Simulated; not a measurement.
# SnO2: a line through an energy map

How does the energy of SnO₂ (Fd-3m, No. 227; 12 atoms in the cell) vary with shift of Sn1 along [0 0 1], at shift of Sn1 along [1 0 0] = −0.528 Å?

Program: an electronic-structure code. Level of theory: DFT LDA, scalar-relativistic, plane waves, PAW. These are calculated values, not measurements.

4 further runs of the same task are left out: 4 set aside as unsound or not needed.

**1. The system as given**

Symmetry: Fd-3m, No. 227, cubic system. The conventional cell has a = 8.858 Å, b = 8.858 Å, c = 8.858 Å, α = 90.00°, β = 90.00°, γ = 90.00°. Around Sn (site symmetry -3m) lie 6 O at 2.08 Å. O (site symmetry 3m) is surrounded by 3 Sn at 2.08 Å.

As a file:

```
CELL_PARAMETERS angstrom
0.00000 4.42896 4.42896
4.42896 0.00000 4.42896
4.42896 4.42896 0.00000
ATOMIC_POSITIONS crystal
Sn 0.12500 0.12500 0.62500
Sn 0.62500 0.12500 0.12500
Sn 0.12500 0.62500 0.12500
Sn 0.12500 0.12500 0.12500
O 0.89073 0.89073 0.89073
O 0.89073 0.32781 0.89073
O 0.89073 0.89073 0.32781
O 0.32781 0.89073 0.89073
O 0.92219 0.35927 0.35927
O 0.35927 0.35927 0.92219
O 0.35927 0.92219 0.35927
O 0.35927 0.35927 0.35927
```

It goes back to an entry of the Materials Project, which need not be the stable form.

This cell was relaxed beforehand with the same method: volume 14.48 Å³/atom, gap on the mesh 2.07 eV.

**2. Plan of the line**

Atoms count from 1 in the order of the input.

One atom moved over a plane, all else fixed.

The axes are (1) shift of Sn1 along [1 0 0]: 11 values from −0.880 Å; (2) shift of Sn1 along [0 0 1]: 11 values from −0.880 Å.

Nothing else is relaxed (all other atoms fixed). Energies count from the relaxed crystal. Points are written as (first, second).

**3. The run at (−0.528 Å, −0.528 Å)**

input.yaml

```yaml
crystal:
  lattice:
    - [0.0, 4.4289551266, 4.4289551266]
    - [4.4289551266, 0.0, 4.4289551266]
    - [4.4289551266, 4.4289551266, 0.0]
  atoms:
    - { symbol: Sn, position: [0.125, 0.0057845226, 0.625] }
    - { symbol: Sn, position: [0.625, 0.125, 0.125] }
    - { symbol: Sn, position: [0.125, 0.625, 0.125] }
    - { symbol: Sn, position: [0.125, 0.125, 0.125] }
    - { symbol: O, position: [0.8907311159, 0.8907311159, 0.8907311159] }
    - { symbol: O, position: [0.8907311159, 0.3278066522, 0.8907311159] }
    - { symbol: O, position: [0.8907311159, 0.8907311159, 0.3278066522] }
    - { symbol: O, position: [0.3278066522, 0.8907311159, 0.8907311159] }
    - { symbol: O, position: [0.9221933478, 0.3592688841, 0.3592688841] }
    - { symbol: O, position: [0.3592688841, 0.3592688841, 0.9221933478] }
    - { symbol: O, position: [0.3592688841, 0.9221933478, 0.3592688841] }
    - { symbol: O, position: [0.3592688841, 0.3592688841, 0.3592688841] }
basis:
  ecutwfc: 420
kpoints:
  mp_grid: { grid: [6, 6, 6] }
hamiltonian:
  xc: lda
  pseudopotentials: { kind: paw, paw: { folder: soft_1 } }
scf:
  occupations: { method: gaussian, width: 0.05 }
output:
  forces: true
  stress: true
  eigenvalues: true
```

The run is started by

```
> dft run input.yaml --threads 4 --pin off --max-ram 8192MiB --backend cpu --events-out ev --progress --plain --runs-dir out
```

The log of the run, shortened:

```text
Warning: <dir> the record states the generating functional pbe (its physics header spells it `PBE`), which answers neither for hamiltonian.xc's functional nor for the lda family's — results may be inconsistent (PPs are generated against a specific XC)
[...]
Warning: RAYON_NUM_THREADS=4 ignored (pool sized by the plan → 4); use --threads N
[...]
Pseudopotentials: kind: paw
Pseudopotential: Sn, paw, valence charge 14, recommended cutoff 420 eV (normal), <dir>
Pseudopotential: O, paw, valence charge 6, recommended cutoff 420 eV (normal), <dir>
Functional definition: SPW92
[...]
Crystal: 12 atoms, lattice volume = 173.754 Å³
Basis set: ecut = 420 eV, 3479 PW (Γ)
Bands: 64, of which v1, the nominal top of the filled ones, is band 52 counted from 1 (51 counted from 0)
Symmetry: 2 space group operations
Space group: C2 (ITA 5), of the structure as read, at distance tolerance 5.6e-5 Å
k-points: 68 of 216 (time reversal used)
[...]
SCF iter   1: F=—  HF=-27954.827668 eV  |F-HF|=—  |Δ(HF+E_count)|=         —  Δρ=6.25e-2  dr2=6.19e0  ethr=3.10e-3  ⟨swp⟩=6.1  Hψ=18663  notcnv=0  defer=57
[...]
SCF iter  11: F=-27952.782674 eV  HF=-27952.782674 eV  |F-HF|=4.67e-8  |Δ(HF+E_count)|=   6.15e-7  Δρ=5.70e-6  dr2=5.57e-8  ethr=9.62e-11  ⟨swp⟩=13.3  Hψ=20926  notcnv=0
[...]
SCF converged after 11 iterations
Free energy (F): -27952.782674 eV
[...]
E sigma→0 (E₀):  -27952.782674 eV
Fermi energy:    6.951756 eV
[...]
--- Forces (eV/Å), atoms counted from 1 ---
  atom   1  Sn     8.85128408     0.00000000     8.85128408
  atom   2  Sn     2.96508243     0.00000000     2.96508243
  atom   3  Sn     0.63466966     4.64707003    -1.39397665
  atom   4  Sn    -1.39397665    -4.64707003     0.63466966
  atom   5  O      2.90753837     0.45757636    -9.95649512
  atom   6  O     -0.46063909     0.50104312    -1.10926348
  atom   7  O     -0.22767777     0.19298289    -0.47857161
  atom   8  O     -0.83392426    -0.57977194    -0.89811842
[...]
--- Stress (GPa, compression-positive) ---
       13.955841       3.012500     -14.619149
        3.012499       0.641467      -3.012499
      -14.619149      -3.012500      13.955841
  P = ⅓ Tr σ = 9.5177 GPa (95.177 kbar)
--- Band table (eV; the first three rows and the last of 68) ---
[...]
```

It took 18 s on 4 threads of AMD EPYC 7R43 (Zen 3), shared host; peak memory 0.85 GiB.

Energy on the map's scale: 5.2 eV.

**4. The same system, input altered**

Changes to input.yaml since step 3:

```diff
@@ -27,5 +27,7 @@
   occupations: { method: gaussian, width: 0.05 }
+  max_iter: 50
 output:
   forces: true
+  eigenvalues: true
   stress: true
-  eigenvalues: true
+total_charge: -4
```

The run is started by

```
> dft run input.yaml --threads 4 --pin off --max-ram 8192MiB --backend cpu --events-out ev --progress --plain --runs-dir out
```

The log of the run, shortened:

```text
Warning: <dir> the record states the generating functional pbe (its physics header spells it `PBE`), which answers neither for hamiltonian.xc's functional nor for the lda family's — results may be inconsistent (PPs are generated against a specific XC)
[...]
Warning: RAYON_NUM_THREADS=4 ignored (pool sized by the plan → 4); use --threads N
[...]
Pseudopotentials: kind: paw
Pseudopotential: Sn, paw, valence charge 14, recommended cutoff 420 eV (normal), <dir>
Pseudopotential: O, paw, valence charge 6, recommended cutoff 420 eV (normal), <dir>
Functional definition: SPW92
[...]
Crystal: 12 atoms, lattice volume = 173.754 Å³
Basis set: ecut = 420 eV, 3479 PW (Γ)
Bands: 66, of which v1, the nominal top of the filled ones, is band 54 counted from 1 (53 counted from 0)
Symmetry: 2 space group operations
Space group: C2 (ITA 5), of the structure as read, at distance tolerance 5.6e-5 Å
k-points: 68 of 216 (time reversal used)
[...]
SCF iter   1: F=—  HF=-27913.540127 eV  |F-HF|=—  |Δ(HF+E_count)|=         —  Δρ=5.52e-2  dr2=5.60e0  ethr=3.10e-3  ⟨swp⟩=6.4  Hψ=19548  notcnv=0  defer=16
[...]
SCF iter  10: F=-27912.059895 eV  HF=-27912.059895 eV  |F-HF|=2.84e-8  |Δ(HF+E_count)|=   1.22e-7  Δρ=4.89e-6  dr2=5.29e-8  ethr=9.26e-11  ⟨swp⟩=15.4  Hψ=25078  notcnv=0
[...]
SCF converged after 10 iterations
Free energy (F): -27912.059895 eV
[...]
E sigma→0 (E₀):  -27912.056610 eV
Entropy (-TS):   -0.006571 eV (-0.548 meV/atom)
Fermi energy:    11.365373 eV
[...]
--- Forces (eV/Å), atoms counted from 1 ---
  atom   1  Sn     7.32068481     0.00000000     7.32068481
  atom   2  Sn     1.59865888     0.00000000     1.59865888
  atom   3  Sn     0.14501903     2.86328716    -1.09890023
  atom   4  Sn    -1.09890023    -2.86328716     0.14501903
  atom   5  O      3.17407293    -0.92032741   -11.15871897
  atom   6  O      0.17218685    -0.19102648     0.02966568
  atom   7  O      0.94175468     0.91009587    -0.98075685
  atom   8  O     -0.85576555     0.00906708     0.71216951
[...]
--- Stress (GPa, compression-positive) ---
       34.554069       1.957708     -13.713546
        1.957708      18.424044      -1.957708
      -13.713546      -1.957708      34.554069
  P = ⅓ Tr σ = 29.1774 GPa (291.774 kbar)
--- Band table (eV; the first three rows and the last of 68) ---
[...]
```

It took 28 s on 4 threads of AMD EPYC 7R43 (Zen 3), shared host; peak memory 0.83 GiB.

**5. Checking the result**

This run ends as converged, with warnings (pseudo functional mismatch). It gives a pressure of 29 GPa, far from the sound run.

In the input, total_charge is -4. The net charge is not the one intended, so the run treats another number of electrons.

The way back: delete total_charge (the default then holds).

```
    run     ending   energy change  pressure (GPa)  gap (eV)  force (eV/Å)  cycles  time
 step 3  converged               -             9.5      0.76         12.52      11  18 s
altered  converged  not comparable            29.2      0.00         11.64      10  28 s
```

Total energies don't compare across a change of charge; the pressure goes from 9.5 to 29.2 GPa, the Fermi level moves into a band, so no gap parts filled from empty levels (it was 0.76 eV) and the largest force goes from 12.52 to 11.64 eV/Å. A charged periodic cell is neutralised by a uniform background, so its energy and pressure also depend on the cell's size. Cost: 10 SCF cycles against 11, 28 s against 18 s.

**6. The run at (−0.528 Å, −0.352 Å)**

Changes to input.yaml since step 3:

```diff
@@ -6,3 +6,3 @@
   atoms:
-    - { symbol: Sn, position: [0.125, 0.0057845226, 0.625] }
+    - { symbol: Sn, position: [0.1448692462, 0.0256537688, 0.6051307538] }
     - { symbol: Sn, position: [0.625, 0.125, 0.125] }
```

The run is started by

```
> dft run input.yaml --threads 4 --pin off --max-ram 8192MiB --backend cpu --events-out ev --progress --plain --runs-dir out
```

The log of the run, shortened:

```text
Warning: <dir> the record states the generating functional pbe (its physics header spells it `PBE`), which answers neither for hamiltonian.xc's functional nor for the lda family's — results may be inconsistent (PPs are generated against a specific XC)
[...]
Warning: RAYON_NUM_THREADS=4 ignored (pool sized by the plan → 4); use --threads N
[...]
Pseudopotentials: kind: paw
Pseudopotential: Sn, paw, valence charge 14, recommended cutoff 420 eV (normal), <dir>
Pseudopotential: O, paw, valence charge 6, recommended cutoff 420 eV (normal), <dir>
Functional definition: SPW92
[...]
Crystal: 12 atoms, lattice volume = 173.754 Å³
Basis set: ecut = 420 eV, 3479 PW (Γ)
Bands: 64, of which v1, the nominal top of the filled ones, is band 52 counted from 1 (51 counted from 0)
Symmetry: 1 space group operations
Space group: P1 (ITA 1), of the structure as read, at distance tolerance 5.6e-5 Å
k-points: 112 of 216 (time reversal used)
[...]
SCF iter   1: F=—  HF=-27955.517923 eV  |F-HF|=—  |Δ(HF+E_count)|=         —  Δρ=6.20e-2  dr2=5.98e0  ethr=3.10e-3  ⟨swp⟩=6.1  Hψ=32131  notcnv=0  defer=105
[...]
SCF iter  12: F=-27953.540115 eV  HF=-27953.540115 eV  |F-HF|=8.89e-9  |Δ(HF+E_count)|=   1.49e-8  Δρ=4.42e-6  dr2=3.08e-8  ethr=9.62e-11  ⟨swp⟩=13.3  Hψ=33633  notcnv=0
[...]
SCF converged after 12 iterations
Free energy (F): -27953.540115 eV
[...]
E sigma→0 (E₀):  -27953.540115 eV
Fermi energy:    6.932450 eV
[...]
--- Forces (eV/Å), atoms counted from 1 ---
  atom   1  Sn    17.67537597     1.95343165     0.70594245
  atom   2  Sn     1.56778122    -0.02050459     3.51585023
  atom   3  Sn     0.51984262     3.05208749    -0.91705050
  atom   4  Sn    -1.55668071    -4.86710890     0.47676766
  atom   5  O      0.17820875     0.05574875    -3.56100645
  atom   6  O     -0.36477777     0.52433185    -0.92359850
  atom   7  O     -0.15919896     0.25108000    -0.43541290
  atom   8  O     -0.79821844    -0.40051226    -0.63587684
[...]
--- Stress (GPa, compression-positive) ---
       19.238129       3.354215     -10.713834
        3.354215       0.364727      -1.472505
      -10.713835      -1.472505       5.259813
  P = ⅓ Tr σ = 8.2876 GPa (82.876 kbar)
--- Band table (eV; the first three rows and the last of 112) ---
[...]
```

It took 28 s on 4 threads of AMD EPYC 7R43 (Zen 3), shared host; peak memory 1.1 GiB.

That is 4.4 eV from the zero.

**7. Point (−0.528 Å, −0.176 Å)**

Changes to input.yaml since step 6:

```diff
@@ -6,3 +6,3 @@
   atoms:
-    - { symbol: Sn, position: [0.1448692462, 0.0256537688, 0.6051307538] }
+    - { symbol: Sn, position: [0.1647384925, 0.045523015, 0.5852615075] }
     - { symbol: Sn, position: [0.625, 0.125, 0.125] }
```

The run is started by

```
> dft run input.yaml --threads 4 --pin off --max-ram 8192MiB --backend cpu --events-out ev --progress --plain --runs-dir out
```

The log of the run, shortened:

```text
Warning: <dir> the record states the generating functional pbe (its physics header spells it `PBE`), which answers neither for hamiltonian.xc's functional nor for the lda family's — results may be inconsistent (PPs are generated against a specific XC)
[...]
Warning: RAYON_NUM_THREADS=4 ignored (pool sized by the plan → 4); use --threads N
[...]
Pseudopotentials: kind: paw
Pseudopotential: Sn, paw, valence charge 14, recommended cutoff 420 eV (normal), <dir>
Pseudopotential: O, paw, valence charge 6, recommended cutoff 420 eV (normal), <dir>
Functional definition: SPW92
[...]
Crystal: 12 atoms, lattice volume = 173.754 Å³
Basis set: ecut = 420 eV, 3479 PW (Γ)
Bands: 64, of which v1, the nominal top of the filled ones, is band 52 counted from 1 (51 counted from 0)
Symmetry: 1 space group operations
Space group: P1 (ITA 1), of the structure as read, at distance tolerance 5.6e-5 Å
k-points: 112 of 216 (time reversal used)
[...]
SCF iter   1: F=—  HF=-27955.293699 eV  |F-HF|=—  |Δ(HF+E_count)|=         —  Δρ=6.30e-2  dr2=6.06e0  ethr=3.10e-3  ⟨swp⟩=6.2  Hψ=32266  notcnv=0  defer=116
[...]
SCF iter  12: F=-27953.294068 eV  HF=-27953.294068 eV  |F-HF|=1.18e-9  |Δ(HF+E_count)|=   9.88e-9  Δρ=3.81e-6  dr2=2.65e-8  ethr=9.62e-11  ⟨swp⟩=14.2  Hψ=33139  notcnv=0
[...]
SCF converged after 12 iterations
Free energy (F): -27953.294068 eV
[...]
E sigma→0 (E₀):  -27953.294068 eV
Fermi energy:    6.954494 eV
[...]
--- Forces (eV/Å), atoms counted from 1 ---
  atom   1  Sn    24.12865819     3.36775461    -2.95082762
  atom   2  Sn     0.01925626    -0.02539626     4.18746783
  atom   3  Sn     0.45769038     1.50041198    -0.44555522
  atom   4  Sn    -1.66745935    -4.99300414     0.26392914
  atom   5  O     -0.65437334     0.02964395    -0.80901667
  atom   6  O     -0.24209464     0.55076868    -0.74304694
  atom   7  O     -0.06931273     0.31962836    -0.40590807
  atom   8  O     -0.74244853    -0.24009449    -0.38925182
[...]
--- Stress (GPa, compression-positive) ---
       25.465765       3.802030      -7.554958
        3.802031       0.385591      -0.373717
       -7.554960      -0.373717       0.890923
  P = ⅓ Tr σ = 8.9141 GPa (89.141 kbar)
--- Band table (eV; the first three rows and the last of 112) ---
[...]
```

Run time: 28 s. Hardware: 4 threads of AMD EPYC 7R43 (Zen 3), shared host; peak memory 1.1 GiB.

Energy on the map's scale: 4.7 eV.

**8. The run at (−0.528 Å, 0.000 Å)**

Changes to input.yaml since step 7:

```diff
@@ -6,3 +6,3 @@
   atoms:
-    - { symbol: Sn, position: [0.1647384925, 0.045523015, 0.5852615075] }
+    - { symbol: Sn, position: [0.1846077387, 0.0653922613, 0.5653922613] }
     - { symbol: Sn, position: [0.625, 0.125, 0.125] }
```

The run is started by

```
> dft run input.yaml --threads 4 --pin off --max-ram 8192MiB --backend cpu --events-out ev --progress --plain --runs-dir out
```

The log of the run, shortened:

```text
[...]
SCF converged after 12 iterations
Free energy (F): -27952.632014 eV
[...]
E sigma→0 (E₀):  -27952.632014 eV
Fermi energy:    6.979724 eV
[...]
--- Forces (eV/Å), atoms counted from 1 ---
  atom   1  Sn    28.24661951     4.38432255    -4.38432255
  atom   2  Sn    -1.71418324    -0.01708719     5.01059773
  atom   3  Sn     0.44461755    -0.02126130     0.02126130
  atom   4  Sn    -1.71418324    -5.01059773     0.01708719
  atom   5  O     -0.67939720     0.15790810     0.13005115
  atom   6  O     -0.10587062     0.57968757    -0.57968757
  atom   7  O      0.03952786     0.39262580    -0.39262580
  atom   8  O     -0.67939720    -0.13005115    -0.15790810
[...]
--- Stress (GPa, compression-positive) ---
       30.541810       4.000840      -4.000840
        4.000842       0.423879       0.420620
       -4.000842       0.420620       0.423879
  P = ⅓ Tr σ = 10.4632 GPa (104.632 kbar)
--- Band table (eV; the first three rows and the last of 68) ---
[...]
```

Wall time 21 s (4 threads of AMD EPYC 7R43 (Zen 3), shared host); peak memory 0.84 GiB.

Energy on the map's scale: 5.3 eV.

**9. Grid point (−0.528 Å, 0.176 Å)**

Changes to input.yaml since step 8:

```diff
@@ -6,3 +6,3 @@
   atoms:
-    - { symbol: Sn, position: [0.1846077387, 0.0653922613, 0.5653922613] }
+    - { symbol: Sn, position: [0.204476985, 0.0852615075, 0.545523015] }
     - { symbol: Sn, position: [0.625, 0.125, 0.125] }
```

The run is started by

```
> dft run input.yaml --threads 4 --pin off --max-ram 8192MiB --backend cpu --events-out ev --progress --plain --runs-dir out
```

The log of the run, shortened:

```text
[...]
SCF converged after 12 iterations
Free energy (F): -27951.745311 eV
[...]
E sigma→0 (E₀):  -27951.745311 eV
Fermi energy:    7.003691 eV
[...]
--- Forces (eV/Å), atoms counted from 1 ---
  atom   1  Sn    29.61025355     5.09958822    -5.93362318
  atom   2  Sn    -3.68739904     0.00219150     6.02229944
  atom   3  Sn     0.47811798    -1.51898680     0.49003712
  atom   4  Sn    -1.69191448    -4.91779949    -0.23872947
  atom   5  O     -0.39919338     0.33710031     0.22959095
  atom   6  O      0.03659212     0.61124293    -0.44499611
  atom   7  O      0.16623385     0.46148221    -0.39855949
  atom   8  O     -0.61100900    -0.07273676     0.06013282
[...]
--- Stress (GPa, compression-positive) ---
       33.202088       3.716993       0.067462
        3.716995       0.354737       0.798112
        0.067460       0.798112       4.448140
  P = ⅓ Tr σ = 12.6683 GPa (126.683 kbar)
--- Band table (eV; the first three rows and the last of 112) ---
[...]
```

Wall time 31 s (4 threads of AMD EPYC 7R43 (Zen 3), shared host); peak memory 1.1 GiB.

That is 6.2 eV from the zero.

**10. Point (−0.528 Å, 0.352 Å)**

Changes to input.yaml since step 9:

```diff
@@ -6,3 +6,3 @@
   atoms:
-    - { symbol: Sn, position: [0.204476985, 0.0852615075, 0.545523015] }
+    - { symbol: Sn, position: [0.2243462312, 0.1051307538, 0.5256537688] }
     - { symbol: Sn, position: [0.625, 0.125, 0.125] }
```

The run is started by

```
> dft run input.yaml --threads 4 --pin off --max-ram 8192MiB --backend cpu --events-out ev --progress --plain --runs-dir out
```

The log of the run, shortened:

```text
[...]
SCF converged after 12 iterations
Free energy (F): -27950.362288 eV
[...]
E sigma→0 (E₀):  -27950.362288 eV
Fermi energy:    7.026255 eV
[...]
--- Forces (eV/Å), atoms counted from 1 ---
  atom   1  Sn    27.80515895     5.74311797   -10.61094674
  atom   2  Sn    -5.98682625     0.03147493     7.25974047
  atom   3  Sn     0.55877230    -2.99323013     0.96819601
  atom   4  Sn    -1.60318241    -4.72419414    -0.48018510
  atom   5  O     -0.03690838     0.51857089    -0.01058965
  atom   6  O      0.18521552     0.64513494    -0.35202413
  atom   7  O      0.31210349     0.51413628    -0.42706540
  atom   8  O     -0.52797304    -0.04254577     0.25826871
[...]
--- Stress (GPa, compression-positive) ---
       33.358902       2.818226       4.404494
        2.818229       0.246715       0.421359
        4.404492       0.421359      14.396297
  P = ⅓ Tr σ = 16.0006 GPa (160.006 kbar)
--- Band table (eV; the first three rows and the last of 112) ---
[...]
```

It took 37 s on 4 threads of AMD EPYC 7R43 (Zen 3), shared host; peak memory 1.1 GiB.

That is 7.6 eV from the zero.

(Continued in part 2 of 2.)
